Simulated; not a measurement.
# Na4Be3: what a guessed cell relaxes into, part 2 of 2

The task: take a trial cell of Na4Be3 to zero force and stress.

DFT PBE, scalar-relativistic, plane waves, PAW.

**4. Final relaxation**

The end of the coarse run is made exact in the group found at a tolerance of 0.06 Å and reduced to its primitive cell.

Input file input.yaml:

```yaml
crystal:
  lattice:
    - [6.0201461236, 0.0, 0.0]
    - [0.0, 6.0201461236, 0.0]
    - [0.0, 0.0, 6.0201461236]
  atoms:
    - { symbol: Na, position: [0.7032635765, 0.2967364235, 0.2967364235] }
    - { symbol: Na, position: [0.2967364235, 0.7032635765, 0.2967364235] }
    - { symbol: Na, position: [0.2967364235, 0.2967364235, 0.7032635765] }
    - { symbol: Na, position: [0.7032635765, 0.7032635765, 0.7032635765] }
    - { symbol: Be, position: [0.0, 0.0, 0.5] }
    - { symbol: Be, position: [0.5, 0.0, 0.0] }
    - { symbol: Be, position: [0.0, 0.5, 0.0] }
basis:
  ecutwfc: 420
kpoints:
  mp_grid: { grid: [6, 6, 6] }
hamiltonian:
  xc: pbe
scf:
  occupations: { method: gaussian, width: 0.1 }
output:
  forces: true
  stress: true
  eigenvalues: true
relax:
  adjacent_minimum: "off"
  f_tol: 0.01
  max_steps: 80
  cell: { stress_tol: 0.05 }
```

Started as:

```sh
$ dft run input.yaml --threads 1 --pin off --max-ram 2048MiB --backend cpu --events-out ev --progress --plain --runs-dir out
```

Output, shortened:

```text
Warning: RAYON_NUM_THREADS=1 ignored (pool sized by the plan → 1); use --threads N
[...]
Pseudopotentials: kind: paw
Pseudopotential: Na, paw, valence charge 9, recommended cutoff 420 eV (normal), Na.paw
Pseudopotential: Be, paw, valence charge 2, recommended cutoff 420 eV (normal), Be.paw
Functional definition: PBE
[...]
Crystal: 7 atoms, lattice volume = 218.183 Å³
Basis set: ecut = 420 eV, 4337 PW (Γ), exchange–correlation on 90×90×90 points (8 copies of the dense FFT grid, shifted against one another)
Bands: 28, of which v1, the nominal top of the filled ones, is band 21 counted from 1 (20 counted from 0)
Symmetry: 24 space group operations
Space group: P-43m (ITA 215), of the structure as read, at distance tolerance 6.0e-5 Å
k-points: 20 of 216 (time reversal used)
[...]
--- Relaxed structure (2 steps of the walk, 2 accepted, 1 SCFs on fresh bases) ---
  F+E_penalty+E_count = -6215.21051621 eV   max|allowed force component| = 1.434e-3 eV/Å   (the final SCF, on the basis selected at the relaxed cell)
  cell:  # Å, volume = 217.8534 Å³
    - [6.017112514981073, 3.209883240645393e-35, -6.419766481290786e-34]
    - [1.2839532962581572e-34, 6.017112514981073, -7.0617431294198645e-34]
    - [-6.419766481290786e-34, -6.419766481290786e-34, 6.017112514981073]
  atoms:
    - { symbol: Na, position: [0.7022113660999053, 0.2977886339000947, 0.2977886339000947] }
    - { symbol: Na, position: [0.2977886339000947, 0.7022113660999053, 0.2977886339000947] }
    - { symbol: Na, position: [0.2977886339000947, 0.2977886339000947, 0.7022113660999053] }
    - { symbol: Na, position: [0.7022113660999053, 0.7022113660999053, 0.7022113660999053] }
    - { symbol: Be, position: [8.232944328502953e-20, -1.6376557800846915e-35, 0.5] }
    - { symbol: Be, position: [0.5, -1.904250907075223e-35, -4.1164721642514757e-20] }
    - { symbol: Be, position: [8.232944328502951e-20, 0.5, -4.1164721642514726e-20] }
```

Wall time 37 s (1 thread of Arm Neoverse V1, shared host); peak memory 0.41 GiB.

Relaxation path:

| step | E - E(step 1) (eV/cell) | largest force component (eV/Å) | pressure (GPa) | volume (Å³) |
| --- | --- | --- | --- | --- |
| 1 | 0.0000 | 0.0106 | -0.01 | 218.18 |
| 2 | -0.0004 | 0.0014 | -0.02 | 217.85 |
| 3 | -0.0004 | 0.0014 | -0.02 | 217.85 |

Step 1 is the start. Step 3 repeats the geometry before it on a plane-wave basis chosen anew for that cell, so its energy need not be comparable with the rows above.

|  | before | after | change |
| --- | --- | --- | --- |
| a (Å) | 6.020 | 6.017 | -0.1 % |
| b (Å) | 6.020 | 6.017 | -0.1 % |
| c (Å) | 6.020 | 6.017 | -0.1 % |
| volume (Å³/atom) | 31.17 | 31.12 | -0.2 % |
| shortest distance (Å) | 2.807 | 2.811 | +0.1 % |
| space group (0.01 Å) | P-43m | P-43m | same |

Forces and stress were held to the start's 24 operations: a distortion of lower symmetry was not tested.

**5. Outcome**

This closing draws on all 2 parts. Changes of volume or cell count from the first structure of part 1.

```
                              quantity                                                                      value
symmetry at the end (tolerance 0.05 Å)                                                space group P-43m (No. 215)
                     conventional cell  a = 6.017 Å, b = 6.017 Å, c = 6.017 Å, α = 90.00°, β = 90.00°, γ = 90.00°
                                volume                                                              31.12 Å³/atom
              energy over the elements                                                              +1.25 eV/atom
                       gap on the mesh                                                               none (metal)
```

The space group P-43m (No. 215) is kept, and the volume per atom grows by 96.0 % from the first guess. The formation energy is positive, so the separate elements lie lower. No finished test with a distortion of lower symmetry is shown, so the end may be a saddle point.
